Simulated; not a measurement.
**Molecular dynamics of Lu$_{4}$Tl$_{3}$Te$_{8}$**

Input file:

```yaml
crystal:
  lattice:
    - [-4.418736, -2.551159, 8.214028]
    - [4.418736, -2.551159, 8.214028]
    - [0.0, 5.102317, 8.214028]
  atoms:
    - { symbol: Lu, position: [0.5, 0.5, 0.5] }
    - { symbol: Tl, position: [0.0, 0.0, 0.0] }
    - { symbol: Te, position: [0.7639968, 0.7639968, 0.7639968] }
    - { symbol: Te, position: [0.2360032, 0.2360032, 0.2360032] }
    - { symbol: Lu, position: [0.0, 0.0, 0.5] }
    - { symbol: Tl, position: [0.5, 0.5, 0.0] }
    - { symbol: Te, position: [0.2639968, 0.2639968, 0.7639968] }
    - { symbol: Te, position: [0.7360032, 0.7360032, 0.2360032] }
    - { symbol: Lu, position: [0.0, 0.5, 0.0] }
    - { symbol: Te, position: [0.2639968, 0.7639968, 0.2639968] }
    - { symbol: Te, position: [0.7360032, 0.2360032, 0.7360032] }
    - { symbol: Lu, position: [0.5, 0.0, 0.0] }
    - { symbol: Tl, position: [0.0, 0.5, 0.5] }
    - { symbol: Te, position: [0.7639968, 0.2639968, 0.2639968] }
    - { symbol: Te, position: [0.2360032, 0.7360032, 0.7360032] }
basis:
  ecutwfc: 500.0
kpoints:
  mp_grid: { grid: [1, 1, 1] }
hamiltonian:
  xc: r2scan
scf:
  occupations: { method: fermi_dirac, width: 0.05 }
  lower_state_search: "off"
md:
  timestep: 3
  n_steps: 100
  ensemble: npt_langevin
  temperature: 1500.0
  initial_velocities: maxwell_boltzmann
  seed: 568854
  friction: 0.02
  pressure: 1.0
  fix_cell: [shape]
```

Command:

```bash
$ dft run input.yaml --threads 4 --pin off --max-ram 10240MiB --backend cpu --events-out ev --progress --plain --runs-dir out
```

It starts from an unrelaxed structure (largest force component 0.30 eV/Å).

Output, in part (step lines):

```
md step     0: t =     0.00 fs  T =  1400.0 K  F+E_penalty+E_count = -149324.51843485 eV  E_kin = 2.714460 eV  conserved = -149319.15327013 eV  P_inst = -0.2434 GPa  V = 555.5753 Å³  selection 1  (12 SCF iters)
md step     1: t =     3.00 fs  T =  1217.1 K  F+E_penalty+E_count = -149324.51697505 eV  E_kin = 2.359847 eV  conserved = -149319.15312151 eV  P_inst = -0.3023 GPa  V = 555.5648 Å³  selection 1  (12 SCF iters)
md step     2: t =     6.00 fs  T =  1386.8 K  F+E_penalty+E_count = -149324.50659391 eV  E_kin = 2.688945 eV  conserved = -149319.15320610 eV  P_inst = -0.2272 GPa  V = 555.7500 Å³  selection 1  (12 SCF iters)
md step     3: t =     9.00 fs  T =  1249.6 K  F+E_penalty+E_count = -149324.48860766 eV  E_kin = 2.422788 eV  conserved = -149319.15314615 eV  P_inst = -0.2552 GPa  V = 556.0333 Å³  selection 1  (13 SCF iters)
md step     4: t =    12.00 fs  T =  1056.5 K  F+E_penalty+E_count = -149324.46485927 eV  E_kin = 2.048511 eV  conserved = -149319.15302967 eV  P_inst = -0.2699 GPa  V = 555.9453 Å³  selection 1  (13 SCF iters)
md step     5: t =    15.00 fs  T =   817.8 K  F+E_penalty+E_count = -149324.43628967 eV  E_kin = 1.585649 eV  conserved = -149319.15264828 eV  P_inst = -0.2948 GPa  V = 555.7223 Å³  selection 1  (10 SCF iters)
md step     6: t =    18.00 fs  T =   976.3 K  F+E_penalty+E_count = -149324.40117444 eV  E_kin = 1.892980 eV  conserved = -149319.15286594 eV  P_inst = -0.1908 GPa  V = 555.8327 Å³  selection 1  (10 SCF iters)
md step     7: t =    21.00 fs  T =   874.9 K  F+E_penalty+E_count = -149324.35958673 eV  E_kin = 1.696353 eV  conserved = -149319.15265862 eV  P_inst = -0.1992 GPa  V = 556.2066 Å³  selection 1  (10 SCF iters)
[... lines left out ...]
```

The steps, from the saved trajectory:

```
time (fs)  T (K)  potential energy less start (eV)  conserved less start (meV/atom)  P (GPa)  volume (Å³)
        0   1400                             0.000                             0.00     -0.2        555.6
        9   1250                             0.030                             0.01     -0.3        556.0
       18    976                             0.117                             0.03     -0.2        555.8
       27   1105                             0.246                             0.02     -0.1        557.0
       36    916                             0.411                             0.04      0.1        556.8
       45    940                             0.657                             0.01      0.2        557.0
       54   1002                             0.966                            -0.01      0.4        557.8
       63    937                             1.246                             0.07      0.4        559.0
       72    894                             1.339                             0.06      0.4        559.2
       81   1183                             1.267                             0.03      0.6        558.7
       90   1733                             1.115                            -0.03      0.7        558.2
       99   1643                             1.074                            -0.05      0.6        558.1
      108   1443                             1.085                            -0.03      0.6        557.6
      117   1529                             1.207                            -0.04      0.8        554.7
      126   1417                             1.385                             0.00      1.0        551.1
      135   1385                             1.524                             0.03      1.3        549.8
      144   1115                             1.644                             0.06      1.3        549.2
      153   1260                             1.724                             0.06      1.6        547.6
      162   1138                             1.723                             0.06      1.7        546.5
      171   1202                             1.694                             0.06      1.9        546.1
      180   1144                             1.601                             0.00      1.9        545.5
      189   1434                             1.454                            -0.02      1.9        546.5
      198   1175                             1.364                             0.01      1.5        548.3
      207   1300                             1.338                             0.00      1.4        548.3
      216   1371                             1.381                             0.01      1.6        545.4
      225   1845                             1.460                            -0.03      1.9        543.0
      234   2171                             1.658                            -0.05      2.2        541.9
      243   2203                             1.910                            -0.05      2.3        542.2
      252   1322                             2.159                             0.02      2.0        542.3
      261   1422                             2.420                             0.02      2.2        541.8
      270    869                             2.648                             0.04      2.0        541.3
      279   1434                             2.939                            -0.01      2.5        540.7
      288   1087                             3.334                             0.02      2.9        537.5
      297    777                             3.629                             0.05      3.0        535.6
```

The run went to its last step. The conserved energy stayed within 0.071 meV per atom of its start (net change 0.059 meV per atom), so the integration is sound. A run of 0.3 ps of so small a system gives no equilibrium averages. Limits of this set-up: coarse k mesh, odd electron count without spin, a small cell, in which the defect meets its images, a typed lattice constant that wasn't relaxed here. The cell's volume went from 556 to 535 Å³.

Mean squared displacements from the first frame to the last, about the centre of mass, the cell's change included: Lu 0.29 Å², Tl 0.21 Å², Te 0.25 Å².

Last frame:

```xyz
15
Lattice="-4.3643 -2.5197 8.1129 4.3643 -2.5197 8.1129 0.0000 5.0395 8.1129" Properties=species:S:1:pos:R:3
Lu 0.240 0.086 12.097
Tl 0.607 0.348 -0.239
Te 0.187 -0.420 18.381
Te -0.221 0.401 6.049
Lu 0.200 2.877 4.527
Tl 0.004 -2.450 8.127
Te -0.182 3.088 10.287
Te -0.304 -2.465 13.432
Lu 2.477 -1.825 3.752
Te 2.656 -1.084 10.543
Te -1.978 1.458 13.887
Lu -2.536 -1.489 4.053
Tl 2.085 1.488 7.594
Te -2.160 -1.698 10.885
Te 2.165 1.486 13.895
```

The run took 23 min on 4 threads of Intel(R) Xeon(R) 6975P-C (Granite Rapids), with other jobs on the host, peak memory 2.5 GiB.
